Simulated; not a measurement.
# Si: a two-dimensional strain map

Aim: for Si, map the energy over biaxial and axial strain.

Method: DFT PBE, scalar-relativistic, plane waves, PAW.

### Step 1. The system as given

Symmetry: Fd-3m, No. 227, cubic system. The conventional cell has a = 5.431 Å, b = 5.431 Å, c = 5.431 Å, α = 90.00°, β = 90.00°, γ = 90.00°. Si (site symmetry -43m) has 4 Si at 2.35 Å as nearest neighbours.

As a file:

```
Si
1.0
     0.00000    2.71547    2.71547
     2.71547    0.00000    2.71547
     2.71547    2.71547    0.00000
Si
2
Direct
  0.50000 0.50000 0.50000
  0.75000 0.75000 0.75000
```

The cell is taken as given, not relaxed at this level.

### Step 2. The reference cell

The reference gives a free energy of -1271.6142 eV, pressure 2.01 GPa, largest force 0.000 eV/Å and gap on the mesh 0.58 eV. It was computed beforehand with the settings of the runs below.

### Step 3. Next: a two-dimensional strain map

The cell is strained by p along both x and y and by q along z, with fractional coordinates fixed.

### Step 4. Point p = -0.080, q = -0.080

input.yaml

```yaml
crystal:
  lattice:
    - [0.0, 2.4982324, 2.4982324]
    - [2.4982324, 0.0, 2.4982324]
    - [2.4982324, 2.4982324, 0.0]
  atoms:
    - { symbol: Si, position: [0.5, 0.5, 0.5] }
    - { symbol: Si, position: [0.75, 0.75, 0.75] }
basis:
  ecutwfc: 420
kpoints:
  mp_grid: { grid: [10, 10, 10] }
hamiltonian:
  xc: pbe
scf:
  occupations: { method: gaussian, width: 0.05 }
output:
  forces: true
  stress: true
  eigenvalues: true
```

What it wrote (excerpt; [...] marks lines left out):

```text
Warning: RAYON_NUM_THREADS=1 ignored (pool sized by the plan → 1); use --threads N
[...]
Pseudopotentials: kind: paw
Pseudopotential: Si, paw, valence charge 4, recommended cutoff 420 eV (normal), Si.paw
Functional definition: PBE
[...]
Crystal: 2 atoms, lattice volume = 31.184 Å³
Basis set: ecut = 420 eV, 609 PW (Γ), exchange–correlation on 48×48×48 points (8 copies of the dense FFT grid, shifted against one another)
Bands: 8, of which v1, the nominal top of the filled ones, is band 4 counted from 1 (3 counted from 0)
Symmetry: 48 space group operations
Space group: Fd-3m (ITA 227), of the structure as read, at distance tolerance 3.1e-5 Å
k-points: 47 of 1000
[...]
SCF iter   1: F=—  HF=-1270.598595 eV  |F-HF|=—  |Δ(HF+E_count)|=         —  Δρ=2.59e-3  dr2=3.19e-3  ethr=1.77e-3  ⟨swp⟩=6.0  Hψ=3358  notcnv=0
[...]
SCF iter   6: F=-1270.597942 eV  HF=-1270.597942 eV  |F-HF|=9.09e-13  |Δ(HF+E_count)|=  4.42e-10  Δρ=1.43e-7  dr2=3.64e-12  ethr=4.19e-11  ⟨swp⟩=1.6  Hψ=1149  notcnv=0
[...]
SCF converged after 6 iterations
Free energy (F): -1270.597942 eV
[...]
E sigma→0 (E₀):  -1270.597839 eV
Entropy (-TS):   -0.000206 eV (-0.103 meV/atom)
Fermi energy:    9.191705 eV
[...]
--- Forces (eV/Å), atoms counted from 1 ---
  atom   1  Si    -0.00000000     0.00000000    -0.00000000
  atom   2  Si     0.00000000     0.00000000    -0.00000000
[...]
--- Stress (GPa, compression-positive) ---
       42.248075       0.000000      -0.000000
        0.000000      42.248075      -0.000000
       -0.000000      -0.000000      42.248075
  P = ⅓ Tr σ = 42.2481 GPa (422.481 kbar)
--- Band table (eV; the first three rows and the last of 47) ---
  k-point 0: bands = ["-4.7024", "9.1811", "9.1811", "9.1811", "11.7981", "11.7981", "11.7981", "15.6252"]
[...]
```

It took 0.73 s on 1 thread of an Arm CPU, shared host; peak memory 0.26 GiB.

### Step 5. Point p = -0.080, q = 0.000

Changes to input.yaml since step 4:

```diff
@@ -2,4 +2,4 @@
   lattice:
-    - [0.0, 2.4982324, 2.4982324]
-    - [2.4982324, 0.0, 2.4982324]
+    - [0.0, 2.4982324, 2.71547]
+    - [2.4982324, 0.0, 2.71547]
     - [2.4982324, 2.4982324, 0.0]
```

What it wrote (excerpt; [...] marks lines left out):

```text
[...]
SCF converged after 6 iterations
Free energy (F): -1271.109780 eV
[...]
E sigma→0 (E₀):  -1271.109684 eV
Entropy (-TS):   -0.000192 eV (-0.096 meV/atom)
Fermi energy:    8.228191 eV
[...]
--- Forces (eV/Å), atoms counted from 1 ---
  atom   1  Si     0.00000000    -0.00000000     0.00000000
  atom   2  Si     0.00000000    -0.00000000     0.00000000
[...]
--- Stress (GPa, compression-positive) ---
       26.942613       0.000000       0.000000
        0.000000      26.942613       0.000000
        0.000000      -0.000000      18.684060
  P = ⅓ Tr σ = 24.1898 GPa (241.898 kbar)
--- Band table (eV; the first three rows and the last of 102) ---
  k-point 0: bands = ["-5.0703", "7.6630", "8.3688", "8.3688", "10.6918", "10.6918", "10.9427", "13.3140"]
[...]
```

Wall time 1.3 s (1 thread of an Arm CPU, shared host); peak memory 0.29 GiB.

### Step 6. At p = -0.080, q = 0.080

Changes to input.yaml since step 5:

```diff
@@ -2,4 +2,4 @@
   lattice:
-    - [0.0, 2.4982324, 2.71547]
-    - [2.4982324, 0.0, 2.71547]
+    - [0.0, 2.4982324, 2.9327076]
+    - [2.4982324, 0.0, 2.9327076]
     - [2.4982324, 2.4982324, 0.0]
```

What it wrote (excerpt; [...] marks lines left out):

```text
[...]
SCF converged after 6 iterations
Free energy (F): -1271.250501 eV
[...]
E sigma→0 (E₀):  -1271.250169 eV
Entropy (-TS):   -0.000663 eV (-0.332 meV/atom)
Fermi energy:    7.502547 eV
[...]
--- Forces (eV/Å), atoms counted from 1 ---
  atom   1  Si    -0.00000000     0.00000000     0.00000000
  atom   2  Si    -0.00000000     0.00000000     0.00000000
[...]
--- Stress (GPa, compression-positive) ---
       17.087939       0.000000       0.000000
        0.000000      17.087939      -0.000000
        0.000000       0.000000      -1.230847
  P = ⅓ Tr σ = 10.9817 GPa (109.817 kbar)
--- Band table (eV; the first three rows and the last of 102) ---
  k-point 0: bands = ["-5.3711", "6.2926", "7.7362", "7.7362", "9.7916", "9.7916", "10.2884", "10.9575"]
[...]
```

Wall time 1.6 s (1 thread of an Arm CPU, shared host); peak memory 0.3 GiB.

### Step 7. At p = 0.000, q = -0.080

Changes to input.yaml since step 6:

```diff
@@ -2,5 +2,5 @@
   lattice:
-    - [0.0, 2.4982324, 2.9327076]
-    - [2.4982324, 0.0, 2.9327076]
-    - [2.4982324, 2.4982324, 0.0]
+    - [0.0, 2.71547, 2.4982324]
+    - [2.71547, 0.0, 2.4982324]
+    - [2.71547, 2.71547, 0.0]
   atoms:
```

What it wrote (excerpt; [...] marks lines left out):

```text
[...]
SCF converged after 6 iterations
Free energy (F): -1271.440675 eV
[...]
E sigma→0 (E₀):  -1271.440568 eV
Entropy (-TS):   -0.000215 eV (-0.107 meV/atom)
Fermi energy:    7.210023 eV
[...]
--- Forces (eV/Å), atoms counted from 1 ---
  atom   1  Si     0.00000000     0.00000000     0.00000000
  atom   2  Si    -0.00000000     0.00000000     0.00000000
[...]
--- Stress (GPa, compression-positive) ---
        9.149532       0.000000       0.000000
        0.000000       9.149532       0.000000
        0.000000       0.000000      15.451816
  P = ⅓ Tr σ = 11.2503 GPa (112.503 kbar)
--- Band table (eV; the first three rows and the last of 102) ---
  k-point 0: bands = ["-5.4098", "6.9683", "6.9683", "7.5215", "9.5761", "9.8721", "9.8721", "11.4129"]
[...]
```

Wall time 1.5 s (1 thread of an Arm CPU, shared host); peak memory 0.29 GiB.

### Step 8. p = 0.000, q = 0.080

Changes to input.yaml since step 7:

```diff
@@ -2,4 +2,4 @@
   lattice:
-    - [0.0, 2.71547, 2.4982324]
-    - [2.71547, 0.0, 2.4982324]
+    - [0.0, 2.71547, 2.9327076]
+    - [2.71547, 0.0, 2.9327076]
     - [2.71547, 2.71547, 0.0]
```

What it wrote (excerpt; [...] marks lines left out):

```text
[...]
SCF converged after 6 iterations
Free energy (F): -1271.532027 eV
[...]
E sigma→0 (E₀):  -1271.532027 eV
Entropy (-TS):   -0.000000 eV (-0.000 meV/atom)
Fermi energy:    5.797919 eV
[...]
--- Forces (eV/Å), atoms counted from 1 ---
  atom   1  Si    -0.00000000     0.00000000     0.00000000
  atom   2  Si     0.00000000    -0.00000000    -0.00000000
[...]
--- Stress (GPa, compression-positive) ---
       -1.747339       0.000000      -0.000000
        0.000000      -1.747339      -0.000000
       -0.000000      -0.000000      -9.868884
  P = ⅓ Tr σ = -4.4545 GPa (-44.545 kbar)
--- Band table (eV; the first three rows and the last of 102) ---
  k-point 0: bands = ["-5.9923", "5.0774", "5.6503", "5.6503", "7.8679", "7.9119", "7.9119", "8.1948"]
[...]
```

Run time: 1.6 s. Hardware: 1 thread of an Arm CPU, shared host; peak memory 0.3 GiB.

### Step 9. p = 0.080, q = -0.080

Changes to input.yaml since step 8:

```diff
@@ -2,5 +2,5 @@
   lattice:
-    - [0.0, 2.71547, 2.9327076]
-    - [2.71547, 0.0, 2.9327076]
-    - [2.71547, 2.71547, 0.0]
+    - [0.0, 2.9327076, 2.4982324]
+    - [2.9327076, 0.0, 2.4982324]
+    - [2.9327076, 2.9327076, 0.0]
   atoms:
```

What it wrote (excerpt; [...] marks lines left out):

```text
Warning: RAYON_NUM_THREADS=1 ignored (pool sized by the plan → 1); use --threads N
[...]
[... 3 set-up lines as earlier in the session ...]
[...]
Crystal: 2 atoms, lattice volume = 42.973 Å³
Basis set: ecut = 420 eV, 853 PW (Γ), exchange–correlation on 54×54×60 points (8 copies of the dense FFT grid, shifted against one another)
Bands: 8, of which v1, the nominal top of the filled ones, is band 4 counted from 1 (3 counted from 0)
Symmetry: 16 space group operations
Space group: I41/amd (ITA 141), of the structure as read, at distance tolerance 3.5e-5 Å
k-points: 102 of 1000
[...]
SCF iter   1: F=—  HF=-1271.414623 eV  |F-HF|=—  |Δ(HF+E_count)|=         —  Δρ=1.37e-3  dr2=5.14e-4  ethr=1.77e-3  ⟨swp⟩=6.0  Hψ=7224  notcnv=0
[...]
SCF iter   6: F=-1271.415111 eV  HF=-1271.415111 eV  |F-HF|=1.85e-10  |Δ(HF+E_count)|=   1.30e-9  Δρ=1.29e-6  dr2=5.92e-10  ethr=3.41e-11  ⟨swp⟩=1.4  Hψ=2573  notcnv=0
[...]
SCF converged after 6 iterations
Free energy (F): -1271.415111 eV
[...]
E sigma→0 (E₀):  -1271.414939 eV
Entropy (-TS):   -0.000344 eV (-0.172 meV/atom)
Fermi energy:    5.663316 eV
[...]
--- Forces (eV/Å), atoms counted from 1 ---
  atom   1  Si    -0.00000000    -0.00000000     0.00000000
  atom   2  Si     0.00000000     0.00000000     0.00000000
[...]
--- Stress (GPa, compression-positive) ---
       -8.235439       0.000000       0.000000
        0.000000      -8.235439       0.000000
        0.000000       0.000000       2.578069
  P = ⅓ Tr σ = -4.6309 GPa (-46.309 kbar)
--- Band table (eV; the first three rows and the last of 102) ---
  k-point 0: bands = ["-5.9503", "5.2421", "5.2421", "6.1640", "7.7629", "7.8583", "8.3931", "8.3931"]
[...]
```

Run time: 1.7 s. Hardware: 1 thread of an Arm CPU, shared host; peak memory 0.3 GiB.

### Step 10. p = 0.080, q = 0.000

Changes to input.yaml since step 9:

```diff
@@ -2,4 +2,4 @@
   lattice:
-    - [0.0, 2.9327076, 2.4982324]
-    - [2.9327076, 0.0, 2.4982324]
+    - [0.0, 2.9327076, 2.71547]
+    - [2.9327076, 0.0, 2.71547]
     - [2.9327076, 2.9327076, 0.0]
```

What it wrote (excerpt; [...] marks lines left out):

```text
[...]
SCF converged after 6 iterations
Free energy (F): -1271.392417 eV
[...]
E sigma→0 (E₀):  -1271.392397 eV
Entropy (-TS):   -0.000039 eV (-0.020 meV/atom)
Fermi energy:    5.072562 eV
[...]
--- Forces (eV/Å), atoms counted from 1 ---
  atom   1  Si    -0.00000000     0.00000000     0.00000000
  atom   2  Si     0.00000000     0.00000000    -0.00000000
[...]
--- Stress (GPa, compression-positive) ---
      -10.903315       0.000000      -0.000000
        0.000000     -10.903315      -0.000000
       -0.000000      -0.000000      -4.676985
  P = ⅓ Tr σ = -8.8279 GPa (-88.279 kbar)
--- Band table (eV; the first three rows and the last of 102) ---
  k-point 0: bands = ["-6.2423", "4.5762", "4.5762", "5.0382", "6.3564", "7.0314", "7.3373", "7.3373"]
[...]
```

It took 1.9 s on 1 thread of an Arm CPU, shared host; peak memory 0.31 GiB.

### Step 11. Point p = 0.080, q = 0.080

Changes to input.yaml since step 10:

```diff
@@ -2,4 +2,4 @@
   lattice:
-    - [0.0, 2.9327076, 2.71547]
-    - [2.9327076, 0.0, 2.71547]
+    - [0.0, 2.9327076, 2.9327076]
+    - [2.9327076, 0.0, 2.9327076]
     - [2.9327076, 2.9327076, 0.0]
```

What it wrote (excerpt; [...] marks lines left out):

```text
[...]
SCF converged after 6 iterations
Free energy (F): -1271.200279 eV
[...]
E sigma→0 (E₀):  -1271.200279 eV
Fermi energy:    4.419230 eV
[...]
--- Forces (eV/Å), atoms counted from 1 ---
  atom   1  Si     0.00000000     0.00000000     0.00000000
  atom   2  Si    -0.00000000    -0.00000000     0.00000000
[...]
--- Stress (GPa, compression-positive) ---
      -11.606126      -0.000000       0.000000
       -0.000000     -11.606126       0.000000
        0.000000      -0.000000     -11.606126
  P = ⅓ Tr σ = -11.6061 GPa (-116.061 kbar)
--- Band table (eV; the first three rows and the last of 47) ---
  k-point 0: bands = ["-6.4835", "4.0432", "4.0432", "4.0432", "4.9728", "6.4795", "6.4795", "6.4795"]
[...]
```

It took 1 s on 1 thread of an Arm CPU, shared host; peak memory 0.29 GiB.

### Step 12. p = -0.080, q = -0.040

Changes to input.yaml since step 11:

```diff
@@ -2,5 +2,5 @@
   lattice:
-    - [0.0, 2.9327076, 2.9327076]
-    - [2.9327076, 0.0, 2.9327076]
-    - [2.9327076, 2.9327076, 0.0]
+    - [0.0, 2.4982324, 2.6068512]
+    - [2.4982324, 0.0, 2.6068512]
+    - [2.4982324, 2.4982324, 0.0]
   atoms:
```

What it wrote (excerpt; [...] marks lines left out):

```text
Warning: RAYON_NUM_THREADS=1 ignored (pool sized by the plan → 1); use --threads N
[...]
[... 3 set-up lines as earlier in the session ...]
[...]
Crystal: 2 atoms, lattice volume = 32.540 Å³
Basis set: ecut = 420 eV, 625 PW (Γ), exchange–correlation on 50×50×48 points (8 copies of the dense FFT grid, shifted against one another)
Bands: 8, of which v1, the nominal top of the filled ones, is band 4 counted from 1 (3 counted from 0)
[... 1 set-up line as earlier in the session ...]
Space group: I41/amd (ITA 141), of the structure as read, at distance tolerance 3.2e-5 Å
k-points: 102 of 1000
[...]
SCF iter   1: F=—  HF=-1270.904243 eV  |F-HF|=—  |Δ(HF+E_count)|=         —  Δρ=2.16e-3  dr2=2.35e-3  ethr=1.77e-3  ⟨swp⟩=6.0  Hψ=7290  notcnv=0
[...]
SCF iter   6: F=-1270.903831 eV  HF=-1270.903831 eV  |F-HF|=6.59e-12  |Δ(HF+E_count)|=  8.53e-10  Δρ=4.44e-7  dr2=3.85e-11  ethr=6.79e-11  ⟨swp⟩=1.3  Hψ=2466  notcnv=0
[...]
SCF converged after 6 iterations
Free energy (F): -1270.903831 eV
[...]
E sigma→0 (E₀):  -1270.903730 eV
Entropy (-TS):   -0.000203 eV (-0.101 meV/atom)
Fermi energy:    8.657466 eV
[...]
--- Forces (eV/Å), atoms counted from 1 ---
  atom   1  Si    -0.00000000     0.00000000     0.00000000
  atom   2  Si     0.00000000    -0.00000000    -0.00000000
[...]
--- Stress (GPa, compression-positive) ---
       33.773075       0.000000      -0.000000
        0.000000      33.773075      -0.000000
       -0.000000      -0.000000      30.106964
  P = ⅓ Tr σ = 32.5510 GPa (325.510 kbar)
--- Band table (eV; the first three rows and the last of 102) ---
  k-point 0: bands = ["-4.8957", "8.4026", "8.7489", "8.7489", "11.2149", "11.2149", "11.3403", "14.4838"]
[...]
```

It took 1.3 s on 1 thread of an Arm CPU, shared host; peak memory 0.29 GiB.

### Step 13. At p = -0.080, q = 0.040

Changes to input.yaml since step 12:

```diff
@@ -2,4 +2,4 @@
   lattice:
-    - [0.0, 2.4982324, 2.6068512]
-    - [2.4982324, 0.0, 2.6068512]
+    - [0.0, 2.4982324, 2.8240888]
+    - [2.4982324, 0.0, 2.8240888]
     - [2.4982324, 2.4982324, 0.0]
```

What it wrote (excerpt; [...] marks lines left out):

```text
[...]
SCF converged after 6 iterations
Free energy (F): -1271.222411 eV
[...]
E sigma→0 (E₀):  -1271.222205 eV
Entropy (-TS):   -0.000411 eV (-0.205 meV/atom)
Fermi energy:    7.859648 eV
[...]
--- Forces (eV/Å), atoms counted from 1 ---
  atom   1  Si    -0.00000000     0.00000000     0.00000000
  atom   2  Si     0.00000000     0.00000000    -0.00000000
[...]
--- Stress (GPa, compression-positive) ---
       21.585051       0.000000      -0.000000
        0.000000      21.585051      -0.000000
       -0.000000      -0.000000       8.102292
  P = ⅓ Tr σ = 17.0908 GPa (170.908 kbar)
--- Band table (eV; the first three rows and the last of 102) ---
  k-point 0: bands = ["-5.2264", "6.9622", "8.0356", "8.0356", "10.2210", "10.2210", "10.5961", "12.1305"]
[...]
```

It took 1.5 s on 1 thread of an Arm CPU, shared host; peak memory 0.3 GiB.

### Step 14. At p = -0.040, q = -0.080

Changes to input.yaml since step 13:

```diff
@@ -2,5 +2,5 @@
   lattice:
-    - [0.0, 2.4982324, 2.8240888]
-    - [2.4982324, 0.0, 2.8240888]
-    - [2.4982324, 2.4982324, 0.0]
+    - [0.0, 2.6068512, 2.4982324]
+    - [2.6068512, 0.0, 2.4982324]
+    - [2.6068512, 2.6068512, 0.0]
   atoms:
```

What it wrote (excerpt; [...] marks lines left out):

```text
[...]
SCF converged after 6 iterations
Free energy (F): -1271.155785 eV
[...]
E sigma→0 (E₀):  -1271.155739 eV
Entropy (-TS):   -0.000092 eV (-0.046 meV/atom)
Fermi energy:    8.082899 eV
[...]
--- Forces (eV/Å), atoms counted from 1 ---
  atom   1  Si     0.00000000    -0.00000000     0.00000000
  atom   2  Si     0.00000000    -0.00000000     0.00000000
[...]
--- Stress (GPa, compression-positive) ---
       23.269462       0.000000       0.000000
        0.000000      23.269462      -0.000000
        0.000000      -0.000000      26.456258
  P = ⅓ Tr σ = 24.3317 GPa (243.317 kbar)
--- Band table (eV; the first three rows and the last of 102) ---
  k-point 0: bands = ["-5.0806", "8.0031", "8.0031", "8.3082", "10.6291", "10.7676", "10.7676", "13.4356"]
[...]
```

Run time: 1.4 s. Hardware: 1 thread of an Arm CPU, shared host; peak memory 0.29 GiB.

### Step 15. p = -0.040, q = 0.000

Changes to input.yaml since step 14:

```diff
@@ -2,4 +2,4 @@
   lattice:
-    - [0.0, 2.6068512, 2.4982324]
-    - [2.6068512, 0.0, 2.4982324]
+    - [0.0, 2.6068512, 2.71547]
+    - [2.6068512, 0.0, 2.71547]
     - [2.6068512, 2.6068512, 0.0]
```

What it wrote (excerpt; [...] marks lines left out):

```text
Warning: RAYON_NUM_THREADS=1 ignored (pool sized by the plan → 1); use --threads N
[...]
[... 3 set-up lines as earlier in the session ...]
[...]
Crystal: 2 atoms, lattice volume = 36.907 Å³
Basis set: ecut = 420 eV, 733 PW (Γ), exchange–correlation on 54×54×50 points (8 copies of the dense FFT grid, shifted against one another)
Bands: 8, of which v1, the nominal top of the filled ones, is band 4 counted from 1 (3 counted from 0)
[... 1 set-up line as earlier in the session ...]
Space group: I41/amd (ITA 141), of the structure as read, at distance tolerance 3.3e-5 Å
k-points: 102 of 1000
[...]
SCF iter   1: F=—  HF=-1271.475914 eV  |F-HF|=—  |Δ(HF+E_count)|=         —  Δρ=1.07e-3  dr2=5.29e-4  ethr=1.77e-3  ⟨swp⟩=6.0  Hψ=7320  notcnv=0
[...]
SCF iter   6: F=-1271.476127 eV  HF=-1271.476127 eV  |F-HF|=2.50e-12  |Δ(HF+E_count)|=  6.31e-10  Δρ=3.30e-7  dr2=1.97e-11  ethr=1.59e-11  ⟨swp⟩=1.4  Hψ=2515  notcnv=0
[...]
SCF converged after 6 iterations
Free energy (F): -1271.476127 eV
[...]
E sigma→0 (E₀):  -1271.476125 eV
Entropy (-TS):   -0.000003 eV (-0.002 meV/atom)
Fermi energy:    7.323158 eV
[...]
--- Forces (eV/Å), atoms counted from 1 ---
  atom   1  Si     0.00000000    -0.00000000     0.00000000
  atom   2  Si     0.00000000    -0.00000000     0.00000000
[...]
--- Stress (GPa, compression-positive) ---
       12.725721       0.000000       0.000000
        0.000000      12.725721       0.000000
        0.000000       0.000000       8.555041
  P = ⅓ Tr σ = 11.3355 GPa (113.355 kbar)
--- Band table (eV; the first three rows and the last of 102) ---
  k-point 0: bands = ["-5.4217", "6.9139", "7.2288", "7.2288", "9.6738", "9.6738", "9.8110", "11.4200"]
[...]
```

It took 1.6 s on 1 thread of an Arm CPU, shared host; peak memory 0.3 GiB.

### Step 16. At p = -0.040, q = 0.080

Changes to input.yaml since step 15:

```diff
@@ -2,4 +2,4 @@
   lattice:
-    - [0.0, 2.6068512, 2.71547]
-    - [2.6068512, 0.0, 2.71547]
+    - [0.0, 2.6068512, 2.9327076]
+    - [2.6068512, 0.0, 2.9327076]
     - [2.6068512, 2.6068512, 0.0]
```

What it wrote (excerpt; [...] marks lines left out):

```text
[...]
SCF converged after 6 iterations
Free energy (F): -1271.486551 eV
[...]
E sigma→0 (E₀):  -1271.486450 eV
Entropy (-TS):   -0.000202 eV (-0.101 meV/atom)
Fermi energy:    6.571425 eV
[...]
--- Forces (eV/Å), atoms counted from 1 ---
  atom   1  Si     0.00000000    -0.00000000     0.00000000
  atom   2  Si     0.00000000    -0.00000000     0.00000000
[...]
--- Stress (GPa, compression-positive) ---
        6.482324       0.000000       0.000000
        0.000000       6.482324       0.000000
        0.000000       0.000000      -6.894165
  P = ⅓ Tr σ = 2.0235 GPa (20.235 kbar)
--- Band table (eV; the first three rows and the last of 102) ---
  k-point 0: bands = ["-5.6976", "5.6646", "6.6263", "6.6263", "8.7868", "8.7868", "9.1902", "9.4440"]
[...]
```

It took 1.6 s on 1 thread of an Arm CPU, shared host; peak memory 0.3 GiB.

### Step 17. p = 0.000, q = -0.040

Changes to input.yaml since step 16:

```diff
@@ -2,5 +2,5 @@
   lattice:
-    - [0.0, 2.6068512, 2.9327076]
-    - [2.6068512, 0.0, 2.9327076]
-    - [2.6068512, 2.6068512, 0.0]
+    - [0.0, 2.71547, 2.6068512]
+    - [2.71547, 0.0, 2.6068512]
+    - [2.71547, 2.71547, 0.0]
   atoms:
```

What it wrote (excerpt; [...] marks lines left out):

```text
[...]
SCF converged after 6 iterations
Free energy (F): -1271.561108 eV
[...]
E sigma→0 (E₀):  -1271.561084 eV
Entropy (-TS):   -0.000049 eV (-0.024 meV/atom)
Fermi energy:    6.881736 eV
[...]
--- Forces (eV/Å), atoms counted from 1 ---
  atom   1  Si    -0.00000000    -0.00000000     0.00000000
  atom   2  Si     0.00000000    -0.00000000    -0.00000000
[...]
--- Stress (GPa, compression-positive) ---
        5.065132       0.000000      -0.000000
        0.000000       5.065132      -0.000000
       -0.000000      -0.000000       8.663841
  P = ⅓ Tr σ = 6.2647 GPa (62.647 kbar)
--- Band table (eV; the first three rows and the last of 102) ---
  k-point 0: bands = ["-5.5792", "6.5760", "6.5760", "6.8557", "9.1542", "9.3010", "9.3010", "10.4851"]
[...]
```

Wall time 1.6 s (1 thread of an Arm CPU, shared host); peak memory 0.3 GiB.

[end of part 1 of 2]

Hardware for the timed runs behind this: one thread of Arm Neoverse V1 (where recorded). Some machines were shared, and the program was a development build.
